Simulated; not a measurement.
# C₃H₅F₃O: one molecule under many settings, part 2 of 2

Gaussian basis; the settings change from run to run.

## Step 7: r2SCANh/6-31G

Options: a grid of angular degree 23, a point charge of 2.00 e beside it.

Contents of in.yaml:

```yaml
crystal:
  periodic: [false, false, false]
  atoms:
    - {symbol: C, position_ang: [0.477726, -1.552482, 0.786147]}
    - {symbol: C, position_ang: [0.281411, -0.469419, -0.227753]}
    - {symbol: F, position_ang: [-0.343026, -0.982896, -1.348199]}
    - {symbol: O, position_ang: [-0.537068, 0.514107, 0.325835]}
    - {symbol: C, position_ang: [-0.640464, 1.663521, -0.402997]}
    - {symbol: F, position_ang: [-1.604416, 2.393356, 0.159047]}
    - {symbol: F, position_ang: [0.512035, 2.373576, -0.328535]}
    - {symbol: H, position_ang: [1.067887, -2.358919, 0.351307]}
    - {symbol: H, position_ang: [-0.492885, -1.940611, 1.097531]}
    - {symbol: H, position_ang: [0.999954, -1.154582, 1.656549]}
    - {symbol: H, position_ang: [1.223350, -0.032097, -0.575774]}
    - {symbol: H, position_ang: [-0.867607, 1.491348, -1.459160]}
basis:
  gaussian: {orbitals: 6-31G, final_grid: {core_spheres: 8, valence_spheres: 7, degree: 23}, point_charges: [{charge: 2.00, position_ang: [4.357, -0.835, -0.836]}]}
hamiltonian: {xc: {name: r2SCANh}}
output: {forces: true}
```

Run with:

```
$ dft run in.yaml --threads 4 --pin off --events-out ev --progress --plain --max-ram 11315MiB
```

Standard output, shortened:

```text
Functional definition: r2SCANh
  name "r2SCANh"
  cite "Bursch, Neugebauer, Ehlert & Grimme, J. Chem. Phys. 156, 134105 (2022) doi:10.1063/5.0086040"
  cite "Furness, Kaplan, Ning, Perdew & Sun, J. Phys. Chem. Lett. 11, 8208 (2020) doi:10.1021/acs.jpclett.0c02405"
  cite "Furness, Kaplan, Ning, Perdew & Sun, J. Phys. Chem. Lett. 11, 9248 (2020) doi:10.1021/acs.jpclett.0c03077"
  parent r2scan
[...]
841 factors; integrals over basis functions are off by at most 1.8e-4 eV
[...]
mean field -13379.19724361 eV, -491.6764299569 hartree, gradient 8.5e-6 eV, S^2 0.000000; 0 other end points of the search recorded, 0 dependent functions left out
[...]
reference -13379.19724752 eV, -491.6764301007 hartree; 29, 29 occupied and 44, 44 virtual orbitals, 841 factors
Total energy: -13379.19724752 eV, -491.6764301007 hartree
[...]
Atom 2 at    -0.343026    -0.982896    -1.348199 Å, force    -0.321125    -0.658787    -1.454317 eV/Å
Atom 3 at    -0.537068     0.514107     0.325835 Å, force     0.495678    -1.088493     1.216799 eV/Å
Atom 4 at    -0.640464     1.663521    -0.402997 Å, force    -1.649666     0.203720    -1.961157 eV/Å
Atom 5 at    -1.604416     2.393356     0.159047 Å, force    -1.256806     0.809970     0.758226 eV/Å
Atom 6 at     0.512035     2.373576    -0.328535 Å, force     2.325443     0.848291     0.119578 eV/Å
Atom 7 at     1.067887    -2.358919     0.351307 Å, force    -0.089573    -0.315767    -0.064707 eV/Å
Atom 8 at    -0.492885    -1.940611     1.097531 Å, force     0.069123    -0.029139     0.007400 eV/Å
Atom 9 at     0.999954    -1.154582     1.656549 Å, force    -0.143965     0.015350     0.219193 eV/Å
Atom 10 at     1.223350    -0.032097    -0.575774 Å, force     0.567787     0.312061    -0.179631 eV/Å
Atom 11 at    -0.867607     1.491348    -1.459160 Å, force     0.018762    -0.069081     0.068691 eV/Å
Dipole moment:    -0.128592    -0.261776     0.020518 e Å
```

Wall time 1.2 s (4 threads of Arm Neoverse V1, shared host).

Largest force 2.571 eV/Å, dipole 1.40 D.

## Step 8: SVWN5/def2-SVPD

Set apart from the defaults: atoms shaken by 0.08 Å, density fitting with def2-universal-jkfit.

Contents of in.yaml:

```yaml
crystal:
  periodic: [false, false, false]
  atoms:
    - {symbol: C, position_ang: [0.471485, -1.545648, 0.752251]}
    - {symbol: C, position_ang: [0.221928, -0.490508, -0.263212]}
    - {symbol: F, position_ang: [-0.298402, -1.015041, -1.239486]}
    - {symbol: O, position_ang: [-0.546845, 0.392913, 0.411006]}
    - {symbol: C, position_ang: [-0.660975, 1.545569, -0.560329]}
    - {symbol: F, position_ang: [-1.560288, 2.470480, 0.182055]}
    - {symbol: F, position_ang: [0.590292, 2.333906, -0.247361]}
    - {symbol: H, position_ang: [1.022751, -2.282811, 0.314604]}
    - {symbol: H, position_ang: [-0.481569, -1.914594, 1.166442]}
    - {symbol: H, position_ang: [1.004728, -1.073060, 1.750074]}
    - {symbol: H, position_ang: [1.162993, -0.030158, -0.424613]}
    - {symbol: H, position_ang: [-0.948303, 1.471671, -1.508245]}
basis:
  gaussian: {orbitals: def2-SVPD, fitting: {mean_field: def2-universal-jkfit}}
hamiltonian: {xc: {name: SVWN5}}
output: {forces: true}
```

Same command.

Standard output, shortened:

```text
Functional definition: SVWN5
  name "SVWN5"
  cite "Dirac, Proc. Camb. Phil. Soc. 26, 376 (1930) doi:10.1017/S0305004100016108"
  cite "Slater, Phys. Rev. 81, 385 (1951) doi:10.1103/PhysRev.81.385"
  cite "Vosko, Wilk & Nusair, Can. J. Phys. 58, 1200 (1980) doi:10.1139/p80-159"
[...]
623 factors; integrals over basis functions are off by at most 3.0e-1 eV
[...]
mean field -13283.27101989 eV, -488.1512062564 hartree, gradient 3.3e-5 eV, S^2 0.000000; 0 other end points of the search recorded, 0 dependent functions left out
[...]
reference -13283.27106773 eV, -488.1512080144 hartree; 29, 29 occupied and 163, 163 virtual orbitals, 623 factors
Total energy: -13283.27106773 eV, -488.1512080144 hartree
Atom 0 at     0.471485    -1.545648     0.752251 Å, force    -0.262529     2.865271     4.513406 eV/Å
Atom 1 at     0.221928    -0.490508    -0.263212 Å, force     3.272670    -0.354640     7.428515 eV/Å
Atom 2 at    -0.298402    -1.015041    -1.239486 Å, force    -3.516030    -2.406054    -6.749972 eV/Å
Atom 3 at    -0.546845     0.392913     0.411006 Å, force    -2.306159     4.716446    -4.012485 eV/Å
Atom 4 at    -0.660975     1.545569    -0.560329 Å, force     2.161927     3.930963    13.727422 eV/Å
Atom 5 at    -1.560288     2.470480     0.182055 Å, force     1.358766    -2.702838    -2.597772 eV/Å
Atom 6 at     0.590292     2.333906    -0.247361 Å, force    -2.427934    -2.326189    -2.159097 eV/Å
Atom 7 at     1.022751    -2.282811     0.314604 Å, force     2.034121    -2.771323    -1.149266 eV/Å
Atom 8 at    -0.481569    -1.914594     1.166442 Å, force    -0.281255    -0.201632    -0.281563 eV/Å
Atom 9 at     1.004728    -1.073060     1.750074 Å, force    -0.822776    -1.074688    -2.391852 eV/Å
Atom 10 at     1.162993    -0.030158    -0.424613 Å, force     1.838096     1.014469    -1.224932 eV/Å
Atom 11 at    -0.948303     1.471671    -1.508245 Å, force    -1.048897    -0.689785    -5.102403 eV/Å
Dipole moment:     0.135658    -0.438262    -0.326591 e Å
```

Wall time 1.2 s (4 threads of Arm Neoverse V1, shared host).

Largest force 14.442 eV/Å, dipole 2.70 D.

## Step 9: BLYP/cc-pVTZ-DK

Set apart from the defaults: atoms shaken by 0.15 Å, the search for lower states set to off.

Contents of in.yaml:

```yaml
crystal:
  periodic: [false, false, false]
  atoms:
    - {symbol: C, position_ang: [0.414487, -1.614778, 0.617563]}
    - {symbol: C, position_ang: [0.681584, -0.496710, -0.146765]}
    - {symbol: F, position_ang: [-0.562324, -1.039227, -1.332324]}
    - {symbol: O, position_ang: [-0.309964, 0.601927, 0.589784]}
    - {symbol: C, position_ang: [-0.399327, 1.563410, -0.783468]}
    - {symbol: F, position_ang: [-1.509742, 2.424450, 0.189375]}
    - {symbol: F, position_ang: [0.545807, 2.183659, -0.348308]}
    - {symbol: H, position_ang: [0.669886, -2.448172, 0.000841]}
    - {symbol: H, position_ang: [-0.502795, -2.072648, 1.089788]}
    - {symbol: H, position_ang: [1.035085, -1.307145, 1.384499]}
    - {symbol: H, position_ang: [0.848175, 0.003777, -0.483525]}
    - {symbol: H, position_ang: [-0.956500, 1.426939, -1.438685]}
basis:
  gaussian: {orbitals: cc-pVTZ-DK}
hamiltonian: {xc: {name: BLYP}}
scf: {lower_state_search: off}
output: {forces: true}
```

Same command.

Standard output, shortened:

```text
Functional definition: BLYP
  name "BLYP"
  cite "Becke, Phys. Rev. A 38, 3098 (1988) doi:10.1103/PhysRevA.38.3098"
  cite "Lee, Yang & Parr, Phys. Rev. B 37, 785 (1988) doi:10.1103/PhysRevB.37.785"
[...]
1400 factors; their error is unknown
[...]
mean field -13382.60442014 eV, -491.8016413850 hartree, gradient 3.7e-6 eV, S^2 0.000000; 0 other end points of the search recorded, 0 dependent functions left out
[...]
reference -13382.60473289 eV, -491.8016528784 hartree; 29, 29 occupied and 251, 251 virtual orbitals, 1400 factors
Total energy: -13382.60473289 eV, -491.8016528784 hartree
Relativity: scalar
Atom 0 at     0.414487    -1.614778     0.617563 Å, force     1.080958    -3.175701     0.595228 eV/Å
Atom 1 at     0.681584    -0.496710    -0.146765 Å, force   -30.325453   -55.331645    39.108993 eV/Å
[...]
Atom 4 at    -0.399327     1.563410    -0.783468 Å, force     1.764907     0.985267    20.352994 eV/Å
Atom 5 at    -1.509742     2.424450     0.189375 Å, force    -0.008914    -0.500076    -2.354085 eV/Å
Atom 6 at     0.545807     2.183659    -0.348308 Å, force     6.561200     4.920803    -3.086975 eV/Å
Atom 7 at     0.669886    -2.448172     0.000841 Å, force     1.476010    -1.253949     0.105549 eV/Å
Atom 8 at    -0.502795    -2.072648     1.089788 Å, force    -0.271844     2.075967    -0.807756 eV/Å
Atom 9 at     1.035085    -1.307145     1.384499 Å, force     2.151578    -1.117897     2.958134 eV/Å
Atom 10 at     0.848175     0.003777    -0.483525 Å, force    23.827561    57.373779   -40.852590 eV/Å
Atom 11 at    -0.956500     1.426939    -1.438685 Å, force    -7.844310    -2.427073   -11.951522 eV/Å
Dipole moment:     0.739170    -0.237244    -0.166971 e Å
Checks for a lower state left out: stability, starts, cluster_reference, orbital_swaps, neighbouring_geometries, increment
```

Run time: 2.8 s. Hardware: 4 threads of Arm Neoverse V1, shared host; peak memory 0.38 GiB.

Largest force 74.353 eV/Å, dipole 3.81 D.

## Step 10: BLYP/cc-pVTZ

Set apart from the defaults: finite nuclei, D4 dispersion.

Contents of in.yaml:

```yaml
crystal:
  periodic: [false, false, false]
  atoms:
    - {symbol: C, position_ang: [0.477726, -1.552482, 0.786147]}
    - {symbol: C, position_ang: [0.281411, -0.469419, -0.227753]}
    - {symbol: F, position_ang: [-0.343026, -0.982896, -1.348199]}
    - {symbol: O, position_ang: [-0.537068, 0.514107, 0.325835]}
    - {symbol: C, position_ang: [-0.640464, 1.663521, -0.402997]}
    - {symbol: F, position_ang: [-1.604416, 2.393356, 0.159047]}
    - {symbol: F, position_ang: [0.512035, 2.373576, -0.328535]}
    - {symbol: H, position_ang: [1.067887, -2.358919, 0.351307]}
    - {symbol: H, position_ang: [-0.492885, -1.940611, 1.097531]}
    - {symbol: H, position_ang: [0.999954, -1.154582, 1.656549]}
    - {symbol: H, position_ang: [1.223350, -0.032097, -0.575774]}
    - {symbol: H, position_ang: [-0.867607, 1.491348, -1.459160]}
basis:
  gaussian: {orbitals: cc-pVTZ, nuclear_model: gaussian}
hamiltonian: {xc: {name: BLYP}, dispersion: d4}
output: {forces: true}
```

The command is unchanged.

Standard output, shortened:

```text
Functional definition: BLYP
  name "BLYP"
  cite "Becke, Phys. Rev. A 38, 3098 (1988) doi:10.1103/PhysRevA.38.3098"
  cite "Lee, Yang & Parr, Phys. Rev. B 37, 785 (1988) doi:10.1103/PhysRevB.37.785"
[...]
1397 factors; their error is unknown
[...]
mean field -13393.00429025 eV, -492.1838295624 hartree, gradient 3.0e-5 eV, S^2 0.000000; 0 other end points of the search recorded, 0 dependent functions left out
[...]
reference -13393.00462005 eV, -492.1838416821 hartree; 29, 29 occupied and 251, 251 virtual orbitals, 1397 factors
Total energy: -13393.45960080 eV, -492.2005619163 hartree
Atom 0 at     0.477726    -1.552482     0.786147 Å, force     0.082745    -0.226191     0.221781 eV/Å
Atom 1 at     0.281411    -0.469419    -0.227753 Å, force     0.750396    -0.040840     0.243080 eV/Å
Atom 2 at    -0.343026    -0.982896    -1.348199 Å, force    -0.476678    -0.457672    -0.952449 eV/Å
Atom 3 at    -0.537068     0.514107     0.325835 Å, force    -0.412049    -0.219932     0.842751 eV/Å
Atom 4 at    -0.640464     1.663521    -0.402997 Å, force    -0.237485    -0.236898    -0.796997 eV/Å
Atom 5 at    -1.604416     2.393356     0.159047 Å, force    -0.943976     0.665068     0.482435 eV/Å
Atom 6 at     0.512035     2.373576    -0.328535 Å, force     1.087176     0.658519     0.006201 eV/Å
Atom 7 at     1.067887    -2.358919     0.351307 Å, force     0.083168    -0.126468    -0.035691 eV/Å
Atom 8 at    -0.492885    -1.940611     1.097531 Å, force    -0.124778    -0.063633     0.053792 eV/Å
Atom 9 at     0.999954    -1.154582     1.656549 Å, force     0.077127     0.027322     0.141413 eV/Å
Atom 10 at     1.223350    -0.032097    -0.575774 Å, force     0.155442     0.052468    -0.029847 eV/Å
Atom 11 at    -0.867607     1.491348    -1.459160 Å, force    -0.041089    -0.031743    -0.176469 eV/Å
Dipole moment:     0.244927    -0.285659    -0.020488 e Å
```

Wall time 2.8 s (4 threads of Arm Neoverse V1, shared host); peak memory 0.37 GiB.

Largest force 1.271 eV/Å, dipole 1.81 D.

## Step 11: The runs in one table

| level | charge | multiplicity | geometry | functions | energy (eV) | time |
| --- | --- | --- | --- | --- | --- | --- |
| wB97X/cc-pVTZ | 0 | 1 | relaxed | 280 | -13392.522 | 8 s |
| rPW86-PBE/def2-TZVP | 0 | 1 | relaxed | 247 | -13414.113 | 7 s |
| wB97X/STO-3G | 0 | 1 | relaxed | 40 | -13202.934 | 1.8 s |
| wB97/6-31G* | 0 | 1 | relaxed | 115 | -13388.130 | 2.9 s |
| wB97M-V/aug-cc-pVDZ | 1 | 2 | relaxed | 206 | -13376.069 | 2.1 min |
| r2SCANh/6-31G | 0 | 1 | relaxed, point charge | 73 | -13379.197 | 1.2 s |
| SVWN5/def2-SVPD | 0 | 1 | shaken | 192 | -13283.271 | 1.2 s |
| BLYP/cc-pVTZ-DK | 0 | 1 | shaken | 280 | -13382.605 | 2.8 s |
| BLYP/cc-pVTZ | 0 | 1 | relaxed | 280 | -13393.460 | 2.8 s |

## Step 12: Summary of results

This closing draws on all 2 parts.

```
                                         quantity                         value
                                             runs                             9
                                         quickest          r2SCANh/6-31G, 1.2 s
                                          slowest  wB97M-V/aug-cc-pVDZ, 2.1 min
spread of total energies, same state and geometry                      211.2 eV
                  dipole, same state and geometry                1.23 to 1.95 D
```

**Reading.** Run time spans a factor of 102, from r2SCANh/6-31G to wB97M-V/aug-cc-pVDZ. The jobs differ in tasks and options as well as level. Total energies at one charge and spin differ by 211 eV between levels, so only differences within one level mean anything. At the PBE0-D4/def2-TZVP geometry and in the same state, the sound runs without point charges leave forces up to 4.59 eV/Å (wB97X/STO-3G), against 74.4 eV/Å where the atoms were moved. At that geometry and state the dipole changes by 58 % between the lowest and highest value.
